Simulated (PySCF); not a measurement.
**TiO (triplet): field gradients at the nuclei**

How much do the quadrupole couplings of TiO (triplet) depend on the level of theory? Each job file holds the settings and the coordinates that a driver script hands to the program.

Program: PySCF 2.14.0, density-fitted response routines. Level of theory: the levels named in each step. These are calculated values, not measurements.

**Experimental background.**

Infrared absorption with a quantum cascade laser, on TiO made by laser ablation of titanium and cooled in a supersonic jet, puts the Q(1) line of the Ω = 1 component of ⁴⁸Ti¹⁶O at 1000.0215 cm⁻¹ in the v = 1–0 band and at 990.8655 cm⁻¹ in the v = 2–1 hot band [1]. These are single rovibrational lines, not band origins; the first lies about 0.002 cm⁻¹ above its fitted position [1]. A mass-independent Dunham fit to new and earlier lines of six isotopologues, in the version that includes spin–rotation terms, gives in the Born–Oppenheimer limit U₁₀ = ωₑ√μ = 3494.9915 ± 0.0013 cm⁻¹ u^½ and U₀₁ = Bₑμ = 6.42351367 ± 0.00000072 cm⁻¹ u, where μ is the reduced mass [1]. A harmonic calculation is best compared with ωₑ from U₁₀, since anharmonicity lowers the fundamental by about 9 cm⁻¹.

The same version of the fit gives a spin–orbit constant A₀₀ of 50.642587 ± 0.000062 cm⁻¹ and a spin–spin constant λ₀₀ of 1.745255 ± 0.000065 cm⁻¹ [1]. A₀₀ is not itself a splitting: neighbouring Ω components lie about 2A apart. The titanium quadrupole coupling, per barn of nuclear quadrupole moment, is (−6.03246 ± 0.00056) × 10⁻³ cm⁻¹/b [1]; it must be multiplied by the moment of ⁴⁷Ti or ⁴⁹Ti before comparison with a coupling constant.

Sources

[1] "The Rotationally Resolved Infrared Spectrum of TiO and Its Isotopologues" (2021, arXiv:2105.12556)

The runs below aren't set against these values.

**1. Starting point**

Bond lengths: O1–Ti2 1.678 Å.

As a file:

```xyz
2

O     0.0000    0.0000    0.0000
Ti    0.0000    0.0000    1.6779
```

**2. Geometry, PBE0-D3(BJ)/def2-TZVP**

File job.txt:

```
{"job": {"xc": "PBE0", "basis": "def2-TZVP", "d3": "d3bj", "grid": 2, "kind": "geom"}, "charge": 0, "multiplicity": 3}
O      0.000000     0.000000     0.000000
Ti     0.000000     0.000000     1.677880
```

Log:

```text
step   0  E = -924.41289029  max force = 0.063889
step   1  E = -924.41788488  max force = 0.009047
step   2  E = -924.41795634  max force = 0.001881
step   3  E = -924.41795989  max force = 0.000032
optimisation converged
```

It took 22 s on 2 threads of Intel Xeon at 2.50GHz (Skylake/Cascade Lake), shared host; peak memory 0.3 GiB.

It ended at:

```xyz
2

O     0.0000    0.0000    0.0392
Ti    0.0000    0.0000    1.6387
```

**3. Field gradients, PBE0/def2-TZVPP**

File job.txt:

```
{"job": {"kind": "efgt", "xc": "PBE0", "basis": "def2-TZVPP"}, "charge": 0, "multiplicity": 3}
O     -0.000000    -0.000000     0.039206
Ti     0.000000     0.000000     1.638674
```

Log:

```text
coarse grid: 12632 points
cycle   1  E = -924.0818350636  dE =  1.409e-01  |g| = 8.933e-01  |ddm| = 1.340e+00
cycle   2  E = -915.9338443426  dE =  8.148e+00  |g| = 4.112e+00  |ddm| = 1.857e+00
cycle   3  E = -924.2533703116  dE = -8.320e+00  |g| = 6.791e-01  |ddm| = 1.597e+00
cycle   4  E = -924.4120295754  dE = -1.587e-01  |g| = 1.499e-01  |ddm| = 3.847e-01
cycle   5  E = -924.4155256966  dE = -3.496e-03  |g| = 1.135e-01  |ddm| = 1.007e-01
cycle   6  E = -924.4203715438  dE = -4.846e-03  |g| = 1.581e-02  |ddm| = 5.228e-02
cycle   7  E = -924.4204655927  dE = -9.405e-05  |g| = 3.572e-03  |ddm| = 1.034e-02
cycle   8  E = -924.4204750113  dE = -9.419e-06  |g| = 1.826e-03  |ddm| = 4.663e-03
final grid: 34992 points
cycle   9  E = -924.4204744617  dE =  9.883e-06  |g| = 6.069e-03  |ddm| = 4.084e-03
cycle  10  E = -924.4203054221  dE =  1.690e-04  |g| = 2.257e-02  |ddm| = 1.164e-02
cycle  11  E = -924.4204887240  dE = -1.833e-04  |g| = 3.123e-04  |ddm| = 8.997e-03
cycle  12  E = -924.4204890641  dE = -3.401e-07  |g| = 1.946e-04  |ddm| = 1.127e-03
cycle  13  E = -924.4204891128  dE = -4.876e-08  |g| = 5.850e-05  |ddm| = 4.203e-04
cycle  14  E = -924.4204891160  dE = -3.197e-09  |g| = 1.707e-05  |ddm| = 7.207e-05
cycle  15  E = -924.4204891173  dE = -1.217e-09  |g| = 9.207e-06  |ddm| = 1.064e-04
cycle  16  E = -924.4204891173  dE = -4.877e-11  |g| = 2.266e-06  |ddm| = 1.811e-05
converged SCF energy = -924.4204891173

Field-gradient tensors (au): xx yy zz xy xz yz
  0 O     0.13626    0.13626   -0.27251   -0.00000   -0.00000    0.00000
  1 Ti    0.34198    0.34198   -0.68396   -0.00000    0.00000   -0.00000
```

Run time: 7.8 s. Hardware: 2 threads of Intel Xeon at 2.50GHz (Skylake/Cascade Lake), shared host; peak memory 0.35 GiB.

**4. Field gradients, PBE/def2-TZVPP**

File job.txt:

```
{"job": {"kind": "efgt", "xc": "PBE", "basis": "def2-TZVPP"}, "charge": 0, "multiplicity": 3}
O     -0.000000    -0.000000     0.039206
Ti     0.000000     0.000000     1.638674
```

Log:

```text
coarse grid: 12632 points
cycle   1  E = -924.0598064317  dE =  2.640e-01  |g| = 8.670e-01  |ddm| = 1.665e+00
cycle   2  E = -916.8810537736  dE =  7.179e+00  |g| = 2.573e+00  |ddm| = 2.329e+00
cycle   3  E = -924.1028846010  dE = -7.222e+00  |g| = 8.067e-01  |ddm| = 2.109e+00
cycle   4  E = -924.2030830448  dE = -1.002e-01  |g| = 6.833e-01  |ddm| = 1.100e+00
cycle   5  E = -924.4092322420  dE = -2.061e-01  |g| = 1.417e-01  |ddm| = 1.013e+00
cycle   6  E = -924.4144108019  dE = -5.179e-03  |g| = 7.614e-02  |ddm| = 7.482e-02
cycle   7  E = -924.4164117002  dE = -2.001e-03  |g| = 2.955e-02  |ddm| = 5.216e-02
cycle   8  E = -924.4167523089  dE = -3.406e-04  |g| = 6.541e-03  |ddm| = 2.472e-02
cycle   9  E = -924.4167657684  dE = -1.346e-05  |g| = 3.274e-03  |ddm| = 7.246e-03
cycle  10  E = -924.4167685942  dE = -2.826e-06  |g| = 1.791e-03  |ddm| = 1.399e-03
final grid: 34992 points
cycle  11  E = -924.4167375361  dE =  4.131e-05  |g| = 1.084e-02  |ddm| = 5.128e-03
cycle  12  E = -924.4153507043  dE =  1.387e-03  |g| = 6.270e-02  |ddm| = 2.893e-02
cycle  13  E = -924.4167800358  dE = -1.429e-03  |g| = 4.367e-04  |ddm| = 2.456e-02
cycle  14  E = -924.4167801040  dE = -6.817e-08  |g| = 1.117e-04  |ddm| = 4.323e-04
cycle  15  E = -924.4167801070  dE = -3.027e-09  |g| = 5.658e-05  |ddm| = 6.642e-05
cycle  16  E = -924.4167801082  dE = -1.193e-09  |g| = 1.236e-05  |ddm| = 2.176e-05
cycle  17  E = -924.4167801083  dE = -5.809e-11  |g| = 6.088e-07  |ddm| = 5.728e-06
converged SCF energy = -924.4167801083

Field-gradient tensors (au): xx yy zz xy xz yz
  0 O     0.15208    0.15208   -0.30417   -0.00000    0.00000   -0.00000
  1 Ti    0.38705    0.38705   -0.77410   -0.00000   -0.00000   -0.00000
```

Wall time 9 s (2 threads of Intel Xeon at 2.50GHz (Skylake/Cascade Lake), shared host); peak memory 0.35 GiB.

**5. Field gradients, B3LYP/def2-TZVPP**

File job.txt:

```
{"job": {"kind": "efgt", "xc": "B3LYP", "basis": "def2-TZVPP"}, "charge": 0, "multiplicity": 3}
O     -0.000000    -0.000000     0.039206
Ti     0.000000     0.000000     1.638674
```

Log:

```text
coarse grid: 12632 points
cycle   1  E = -924.3634831869  dE =  1.884e-01  |g| = 9.264e-01  |ddm| = 1.360e+00
cycle   2  E = -914.6806160344  dE =  9.683e+00  |g| = 4.330e+00  |ddm| = 1.916e+00
cycle   3  E = -924.3474778872  dE = -9.667e+00  |g| = 1.004e+00  |ddm| = 1.698e+00
cycle   4  E = -924.7098856221  dE = -3.624e-01  |g| = 1.709e-01  |ddm| = 5.011e-01
cycle   5  E = -924.7133303781  dE = -3.445e-03  |g| = 1.386e-01  |ddm| = 1.287e-01
cycle   6  E = -924.7202993895  dE = -6.969e-03  |g| = 1.881e-02  |ddm| = 5.441e-02
cycle   7  E = -924.7204293744  dE = -1.300e-04  |g| = 4.694e-03  |ddm| = 1.097e-02
cycle   8  E = -924.7204420081  dE = -1.263e-05  |g| = 1.039e-03  |ddm| = 4.625e-03
cycle   9  E = -924.7204436160  dE = -1.608e-06  |g| = 1.032e-03  |ddm| = 3.026e-03
final grid: 34992 points
cycle  10  E = -924.7204421193  dE =  5.935e-06  |g| = 4.260e-03  |ddm| = 2.213e-03
cycle  11  E = -924.7203418652  dE =  1.003e-04  |g| = 1.724e-02  |ddm| = 8.560e-03
cycle  12  E = -924.7204487171  dE = -1.069e-04  |g| = 9.070e-05  |ddm| = 6.842e-03
cycle  13  E = -924.7204487345  dE = -1.739e-08  |g| = 7.525e-05  |ddm| = 1.650e-04
cycle  14  E = -924.7204487446  dE = -1.009e-08  |g| = 3.088e-05  |ddm| = 1.747e-04
cycle  15  E = -924.7204487454  dE = -7.534e-10  |g| = 3.012e-06  |ddm| = 4.478e-05
converged SCF energy = -924.7204487454

Field-gradient tensors (au): xx yy zz xy xz yz
  0 O     0.14269    0.14269   -0.28537    0.00000    0.00000   -0.00000
  1 Ti    0.36259    0.36259   -0.72517    0.00000   -0.00000   -0.00000
```

Run time: 7.1 s. Hardware: 2 threads of Intel Xeon at 2.50GHz (Skylake/Cascade Lake), shared host; peak memory 0.36 GiB.

**6. Field gradients, CAM-B3LYP/def2-TZVPP**

File job.txt:

```
{"job": {"kind": "efgt", "xc": "CAM-B3LYP", "basis": "def2-TZVPP"}, "charge": 0, "multiplicity": 3}
O     -0.000000    -0.000000     0.039206
Ti     0.000000     0.000000     1.638674
```

Log:

```text
coarse grid: 12632 points
cycle   1  E = -924.3240571147  dE =  8.730e-02  |g| = 9.413e-01  |ddm| = 1.320e+00
cycle   2  E = -918.2622775850  dE =  6.062e+00  |g| = 3.834e+00  |ddm| = 1.707e+00
cycle   3  E = -924.6409856710  dE = -6.379e+00  |g| = 4.442e-01  |ddm| = 1.347e+00
cycle   4  E = -924.6995028150  dE = -5.852e-02  |g| = 1.366e-01  |ddm| = 2.500e-01
cycle   5  E = -924.7031353191  dE = -3.633e-03  |g| = 8.796e-02  |ddm| = 7.015e-02
cycle   6  E = -924.7059111135  dE = -2.776e-03  |g| = 2.343e-02  |ddm| = 3.731e-02
cycle   7  E = -924.7061470645  dE = -2.360e-04  |g| = 3.599e-03  |ddm| = 1.576e-02
cycle   8  E = -924.7061664281  dE = -1.936e-05  |g| = 1.452e-03  |ddm| = 6.644e-03
cycle   9  E = -924.7061761155  dE = -9.687e-06  |g| = 7.061e-04  |ddm| = 7.385e-03
final grid: 34992 points
cycle  10  E = -924.7061764729  dE =  2.037e-07  |g| = 1.625e-03  |ddm| = 1.261e-03
cycle  11  E = -924.7061708231  dE =  5.650e-06  |g| = 4.459e-03  |ddm| = 2.451e-03
cycle  12  E = -924.7061776299  dE = -6.807e-06  |g| = 1.736e-04  |ddm| = 1.736e-03
cycle  13  E = -924.7061777734  dE = -1.435e-07  |g| = 9.806e-05  |ddm| = 6.426e-04
cycle  14  E = -924.7061778033  dE = -2.991e-08  |g| = 2.037e-05  |ddm| = 4.191e-04
cycle  15  E = -924.7061778039  dE = -6.097e-10  |g| = 1.138e-05  |ddm| = 3.355e-05
converged SCF energy = -924.7061778039

Field-gradient tensors (au): xx yy zz xy xz yz
  0 O     0.15034    0.15034   -0.30069    0.00000    0.00000   -0.00000
  1 Ti    0.36459    0.36459   -0.72918   -0.00000   -0.00000   -0.00000
```

It took 7.2 s on 2 threads of Intel Xeon at 2.50GHz (Skylake/Cascade Lake), shared host; peak memory 0.36 GiB.

**7. Field gradients, HF/def2-TZVPP**

File job.txt:

```
{"job": {"kind": "efgt", "xc": "HF", "basis": "def2-TZVPP"}, "charge": 0, "multiplicity": 3}
O     -0.000000    -0.000000     0.039206
Ti     0.000000     0.000000     1.638674
```

Log:

```text
final grid: 34992 points
cycle   1  E = -922.9006616872  dE = -1.419e-01  |g| = 8.802e-01  |ddm| = 1.298e+00
cycle   2  E = -921.6243591640  dE =  1.276e+00  |g| = 2.223e+00  |ddm| = 1.296e+00
cycle   3  E = -923.2883201507  dE = -1.664e+00  |g| = 1.425e-01  |ddm| = 7.865e-01
cycle   4  E = -923.3015572302  dE = -1.324e-02  |g| = 5.194e-02  |ddm| = 1.187e-01
cycle   5  E = -923.3048031278  dE = -3.246e-03  |g| = 2.285e-02  |ddm| = 7.711e-02
cycle   6  E = -923.3060233283  dE = -1.220e-03  |g| = 1.245e-02  |ddm| = 5.117e-02
cycle   7  E = -923.3065658159  dE = -5.425e-04  |g| = 8.292e-03  |ddm| = 3.827e-02
cycle   8  E = -923.3068306295  dE = -2.648e-04  |g| = 5.740e-03  |ddm| = 2.652e-02
cycle   9  E = -923.3069985041  dE = -1.679e-04  |g| = 3.198e-03  |ddm| = 2.701e-02
cycle  10  E = -923.3070542314  dE = -5.573e-05  |g| = 2.008e-03  |ddm| = 1.478e-02
cycle  11  E = -923.3070808422  dE = -2.661e-05  |g| = 1.064e-03  |ddm| = 1.094e-02
cycle  12  E = -923.3070897353  dE = -8.893e-06  |g| = 5.032e-04  |ddm| = 7.959e-03
cycle  13  E = -923.3070910684  dE = -1.333e-06  |g| = 3.290e-04  |ddm| = 2.637e-03
cycle  14  E = -923.3070916119  dE = -5.435e-07  |g| = 2.069e-04  |ddm| = 1.304e-03
cycle  15  E = -923.3070918079  dE = -1.960e-07  |g| = 1.470e-04  |ddm| = 7.618e-04
cycle  16  E = -923.3070919427  dE = -1.348e-07  |g| = 8.197e-05  |ddm| = 7.497e-04
cycle  17  E = -923.3070919786  dE = -3.589e-08  |g| = 3.454e-05  |ddm| = 4.158e-04
cycle  18  E = -923.3070919828  dE = -4.263e-09  |g| = 1.488e-05  |ddm| = 1.425e-04
cycle  19  E = -923.3070919833  dE = -4.507e-10  |g| = 6.058e-06  |ddm| = 3.306e-05
converged SCF energy = -923.3070919833

Field-gradient tensors (au): xx yy zz xy xz yz
  0 O     0.07644    0.07644   -0.15288   -0.00000    0.00000   -0.00000
  1 Ti    0.27254    0.27254   -0.54509   -0.00000   -0.00000    0.00000
```

Run time: 1.8 s. Hardware: 2 threads of Intel Xeon at 2.50GHz (Skylake/Cascade Lake), shared host; peak memory 0.36 GiB.

**8. The levels side by side**

Largest principal value Vzz, in atomic units:

| atom | PBE0/def2-TZVPP | PBE/def2-TZVPP | B3LYP/def2-TZVPP | CAM-B3LYP/def2-TZVPP | HF/def2-TZVPP |
| --- | --- | --- | --- | --- | --- |
| O1 | -0.2725 | -0.3042 | -0.2854 | -0.3007 | -0.1529 |
| Ti2 | -0.6840 | -0.7741 | -0.7252 | -0.7292 | -0.5451 |
| CPU time | 12 s | 15 s | 11 s | 11 s | 3.9 s |

Couplings eQVzz/h in MHz (234.9647 × Q in barn × Vzz), with Q = -0.02558 (17O), 0.302 (47Ti):

| nucleus | PBE0/def2-TZVPP | PBE/def2-TZVPP | B3LYP/def2-TZVPP | CAM-B3LYP/def2-TZVPP | HF/def2-TZVPP |
| --- | --- | --- | --- | --- | --- |
| 17O (atom 1) | 1.638 | 1.828 | 1.715 | 1.807 | 0.919 |
| 47Ti (atom 2) | -48.533 | -54.930 | -51.458 | -51.742 | -38.679 |

**9. Results**

```
                                  quantity        value
 coupling of 17O (atom 1), PBE0/def2-TZVPP    1.638 MHz
coupling of 47Ti (atom 2), PBE0/def2-TZVPP  -48.533 MHz
```

What this shows: The largest coupling, that of 47Ti, runs from -54.930 (PBE/def2-TZVPP) to -38.679 MHz (HF/def2-TZVPP). The gradients are non-relativistic, at the equilibrium geometry and in principal axes; measured couplings hold vibrational averaging and refer to the inertial axes. The def2 sets are stiff near the nuclei, which limits their accuracy.
